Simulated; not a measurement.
# CO on a PbS(100) slab cut from the Fm-3m phase: a line through an energy map, part 3 of 4

Aim: follow the energy of CO on a PbS(100) slab cut from the Fm-3m phase (16 atoms of substrate and one adsorbate in a 2 × 2 cell) along one coordinate, height of the CO axis above the plane of Pb9, with the other held at distance C17-O18 = 1.309 Å.

DFT PBE, scalar-relativistic, plane waves, PAW. Earlier steps stand in the parts before.

## 8. The run at (1.309 Å, 3.00 Å)

Contents of input.yaml:

```yaml
crystal:
  lattice:
    - [8.4980431765, 0.0, 0.0]
    - [0.0, 8.4980431765, 0.0]
    - [0.0, 0.0, 20.7166259994]
  atoms:
    - { symbol: Pb, position: [0.25, 0.25, 0.1930816341] }
    - { symbol: Pb, position: [0.25, 0.75, 0.1930816341] }
    - { symbol: Pb, position: [0.75, 0.25, 0.1930816341] }
    - { symbol: Pb, position: [0.75, 0.75, 0.1930816341] }
    - { symbol: S, position: [0.0, 0.0, 0.1930816341] }
    - { symbol: S, position: [0.0, 0.5, 0.1930816341] }
    - { symbol: S, position: [0.5, 0.0, 0.1930816341] }
    - { symbol: S, position: [0.5, 0.5, 0.1930816341] }
    - { symbol: Pb, position: [0.0, 0.0, 0.3242142808] }
    - { symbol: Pb, position: [0.0, 0.5, 0.3242142808] }
    - { symbol: Pb, position: [0.5, 0.0, 0.3242142808] }
    - { symbol: Pb, position: [0.5, 0.5, 0.3242142808] }
    - { symbol: S, position: [0.25, 0.25, 0.3230985962] }
    - { symbol: S, position: [0.25, 0.75, 0.3230985962] }
    - { symbol: S, position: [0.75, 0.25, 0.3230985962] }
    - { symbol: S, position: [0.75, 0.75, 0.3230985962] }
    - { symbol: C, position: [0.6729822694, 0.0, 0.4690255064] }
    - { symbol: O, position: [0.8270177306, 0.0, 0.4690255064] }
basis:
  ecutwfc: 420
kpoints:
  mp_grid: { grid: [3, 3, 1] }
hamiltonian:
  xc: pbe
scf:
  occupations: { method: gaussian, width: 0.05 }
output:
  forces: true
  eigenvalues: true
efield:
  axis: 3
  dipole_correction: true
  ramp_width: 0.04
```

Started as:

```bash
$ dft run input.yaml --threads 4 --pin off --max-ram 12288MiB --backend cpu --events-out ev --progress --plain --runs-dir out
```

Standard output:

```text
[... 42 lines left out ...]
SCF 1 converged in 10 iterations: F = -103291.080854 eV  dr2 = 3.16e-8
SCF converged after 10 iterations
Free energy (F): -103291.080854 eV
Harris-Foulkes:  -103291.080854 eV  (|F-HF|=6.15e-8)
Internal energy: -103291.080854 eV  (E = F + TS)
E sigma→0 (E₀):  -103291.080854 eV
Fermi energy:    -0.551881 eV
Dipole field:    D = -0.002663 V/Å  (p = -0.022019 e·Å, saw-weighted, corrected)
Work function:   Φ+ = 4.1723 eV   Φ− = 4.1171 eV
Levels:          The Fermi level and band energies are counted from a zero that moves with the ramp; work functions are not
--- Per-component energies (eV) ---
  E_band       = -1961.564345
  E_kinetic    = 3388.203544
  E_local      = -75624.179924  (includes V_loc(G=0)·N_el)
  E_nonlocal   = 3104.145126
  E_hartree    = 35901.519047
  E_xc         = -2657.852373
  E_vxc        = -1901.012544  (∫ρ·V_xc dr)
  E_paw        = -88287.046005  (= ΣΔE_a)
  E_vpaw       = -2731.193192  (= ΣTr[D̂ρ^β])
  E_aug_tail   = 0.002704  (compensation charges beyond the density's cutoff)
  E_efield     = 0.000029  (sawtooth field / dipole correction)
  E_vefield    = -0.564464  (∫n·V_field dr)
  E_ewald      = 20884.126998
  E_smearing   = -0.000000  (= −TS)
  E_closure    = 0.000000  (closes the sum)
  Σ components = -103291.080854   (vs F -103291.080854, Δ=0.00e0)
--- Forces (eV/Å), atoms counted from 1 ---
  atom   1  Pb    -0.00967787     0.00196290    -0.16473480
  atom   2  Pb    -0.00967787    -0.00196290    -0.16473480
  atom   3  Pb     0.01122652    -0.00451113    -0.16719046
  atom   4  Pb     0.01122652     0.00451113    -0.16719046
  atom   5  S     -0.01479258     0.00000000     0.13188994
  atom   6  S     -0.00029792     0.00000000     0.17699103
  atom   7  S      0.00859572     0.00000000     0.17655981
  atom   8  S      0.00042549     0.00000000     0.17642078
  atom   9  Pb     0.01190239     0.00000000     0.04841123
  atom  10  Pb     0.00147114     0.00000000     0.01701945
  atom  11  Pb    -0.03058674     0.00000000     0.03377750
  atom  12  Pb    -0.00493434     0.00000000     0.00976484
  atom  13  S      0.02001486    -0.00636872    -0.02486988
  atom  14  S      0.02001486     0.00636872    -0.02486988
  atom  15  S     -0.00911425     0.01293493    -0.05269639
  atom  16  S     -0.00911425    -0.01293493    -0.05269639
  atom  17  C     10.56598782     0.00000000    -0.05279560
  atom  18  O    -10.56266104     0.00000000     0.10095215
  max |Σ_I F_I| component: 8.47e-6 eV/Å
--- Band table (eV) ---
  k-point 0: bands = ["-23.2112", "-17.4360", "-17.4350", "-17.4067", "-17.3747", "-17.3572", "-17.3478", "-17.3477", "-17.3327", "-17.3324", "-17.3268", "-17.3266", "-17.3250", "-17.3179", "-17.3172", "-17.3170", "-17.3089", "-17.3080", "-17.3049", "-17.3027", "-17.3011", "-17.2941", "-17.2937", "-17.2909", "-17.2830", "-17.2755", "-17.2701", "-17.2600", "-17.2596", "-17.2575", "-17.2573", "-17.2533", "-17.2533", "-17.2512", "-17.2435", "-17.2432", "-17.2401", "-17.2377", "-17.2364", "-17.2358", "-17.2298", "-13.7427", "-12.7185", "-12.7178", "-12.6737", "-12.6539", "-12.3757", "-12.2973", "-12.2405", "-10.6039", "-8.8335", "-8.7938", "-8.7658", "-8.7658", "-8.0143", "-7.9701", "-7.9392", "-6.9020", "-6.7646", "-6.7586", "-5.7427", "-5.2232", "-5.2104", "-4.0620", "-3.8948", "-3.8846", "-3.5991", "-3.5985", "-2.9578", "-2.9543", "-2.9216", "-2.8848", "-2.5845", "-2.5836", "-2.5704", "-2.5520", "-2.2248", "-2.2174", "-2.1690", "-2.1688", "-1.5940", "-1.2444", "-1.2149", "-1.1532", "-1.1531", "0.0606", "0.1523", "0.7107", "0.7165", "0.7372", "0.7456", "1.2428", "1.7847", "1.7987", "1.8181", "1.8232", "2.2531", "2.2692", "2.2889", "2.3968", "2.9901", "3.0507", "3.1282"]
  k-point 1: bands = ["-23.2112", "-17.4215", "-17.4158", "-17.3954", "-17.3871", "-17.3735", "-17.3659", "-17.3422", "-17.3316", "-17.3314", "-17.3283", "-17.3264", "-17.3214", "-17.3186", "-17.3142", "-17.3127", "-17.3087", "-17.3078", "-17.3032", "-17.3011", "-17.2984", "-17.2956", "-17.2913", "-17.2865", "-17.2811", "-17.2783", "-17.2762", "-17.2695", "-17.2640", "-17.2592", "-17.2548", "-17.2530", "-17.2503", "-17.2484", "-17.2462", "-17.2430", "-17.2414", "-17.2405", "-17.2374", "-17.2372", "-17.2353", "-13.5963", "-13.1953", "-12.6194", "-12.5646", "-12.4095", "-12.3763", "-12.3553", "-12.3423", "-10.6037", "-8.8413", "-8.6423", "-8.6088", "-8.3444", "-8.2458", "-8.2123", "-8.1438", "-7.3031", "-6.7909", "-6.7577", "-5.7411", "-4.6538", "-4.6503", "-3.9412", "-3.5221", "-3.4035", "-3.3835", "-3.3774", "-3.3733", "-3.3688", "-3.2674", "-2.8357", "-2.8134", "-2.8098", "-2.6774", "-2.5808", "-2.5738", "-2.4260", "-2.1375", "-2.1133", "-1.9096", "-1.8574", "-1.7842", "-1.6564", "-1.2698", "0.0571", "0.1582", "1.0487", "1.2538", "1.4461", "1.4915", "1.5796", "2.1104", "2.1512", "2.4934", "2.5342", "2.5476", "2.6773", "2.7010", "2.7757", "3.0444", "3.0638", "3.0762"]
  k-point 2: bands = ["-23.2112", "-17.4218", "-17.4161", "-17.3931", "-17.3894", "-17.3722", "-17.3656", "-17.3434", "-17.3321", "-17.3310", "-17.3303", "-17.3253", "-17.3190", "-17.3183", "-17.3133", "-17.3118", "-17.3101", "-17.3092", "-17.3038", "-17.3017", "-17.2983", "-17.2952", "-17.2915", "-17.2864", "-17.2812", "-17.2781", "-17.2762", "-17.2694", "-17.2640", "-17.2591", "-17.2546", "-17.2530", "-17.2503", "-17.2485", "-17.2460", "-17.2435", "-17.2409", "-17.2407", "-17.2378", "-17.2370", "-17.2350", "-13.5964", "-13.1955", "-12.6189", "-12.5647", "-12.4091", "-12.3762", "-12.3561", "-12.3421", "-10.6029", "-8.8293", "-8.6667", "-8.6086", "-8.3398", "-8.2549", "-8.2122", "-8.1327", "-7.2931", "-6.7912", "-6.7589", "-5.7377", "-4.6635", "-4.6468", "-3.9461", "-3.5340", "-3.4117", "-3.3838", "-3.3743", "-3.3742", "-3.3677", "-3.2656", "-2.8361", "-2.8123", "-2.7919", "-2.6751", "-2.5831", "-2.5678", "-2.4255", "-2.1351", "-2.1133", "-1.9070", "-1.8597", "-1.7925", "-1.6573", "-1.2694", "0.0499", "0.1627", "1.0623", "1.2726", "1.4491", "1.4678", "1.5563", "2.1038", "2.1472", "2.5393", "2.5454", "2.5505", "2.6485", "2.7186", "2.7310", "3.0370", "3.0722", "3.1054"]
  k-point 3: bands = ["-23.2112", "-17.4141", "-17.4028", "-17.3971", "-17.3850", "-17.3747", "-17.3605", "-17.3422", "-17.3368", "-17.3303", "-17.3295", "-17.3258", "-17.3230", "-17.3188", "-17.3165", "-17.3118", "-17.3107", "-17.3056", "-17.3011", "-17.2995", "-17.2949", "-17.2942", "-17.2922", "-17.2875", "-17.2846", "-17.2754", "-17.2753", "-17.2684", "-17.2668", "-17.2597", "-17.2590", "-17.2582", "-17.2510", "-17.2488", "-17.2478", "-17.2465", "-17.2442", "-17.2419", "-17.2412", "-17.2368", "-17.2361", "-13.4505", "-13.0647", "-13.0554", "-12.7230", "-12.3288", "-12.3167", "-12.3106", "-12.2546", "-10.6027", "-8.7340", "-8.7100", "-8.4822", "-8.4595", "-8.1090", "-8.0924", "-8.0824", "-7.5230", "-6.7935", "-6.7585", "-5.7376", "-4.8766", "-4.0820", "-4.0730", "-4.0616", "-3.8038", "-3.6191", "-3.5931", "-3.4454", "-3.4069", "-2.9411", "-2.9294", "-2.9185", "-2.8950", "-2.6121", "-2.3907", "-2.3475", "-2.3376", "-2.0432", "-1.8896", "-1.8816", "-1.5878", "-1.5185", "-1.3271", "-1.3215", "0.0540", "0.1519", "1.0975", "1.1412", "1.3626", "1.5573", "1.5748", "1.6855", "1.8120", "2.0087", "2.0857", "2.5038", "2.7896", "2.8225", "2.8398", "2.9308", "3.1522", "3.2830"]
```

It took 24 s on 4 threads of Arm Neoverse V1, shared host; peak memory 2.9 GiB.

Read from this run: gap on the mesh 1.20 eV; ionisation potential 4.77 eV (top face), 4.72 eV (bottom face); electron affinity 3.57 eV (top face), 3.52 eV (bottom face); dipole along +c -0.022 e·Å per cell.

(Continued in part 4 of 4.)
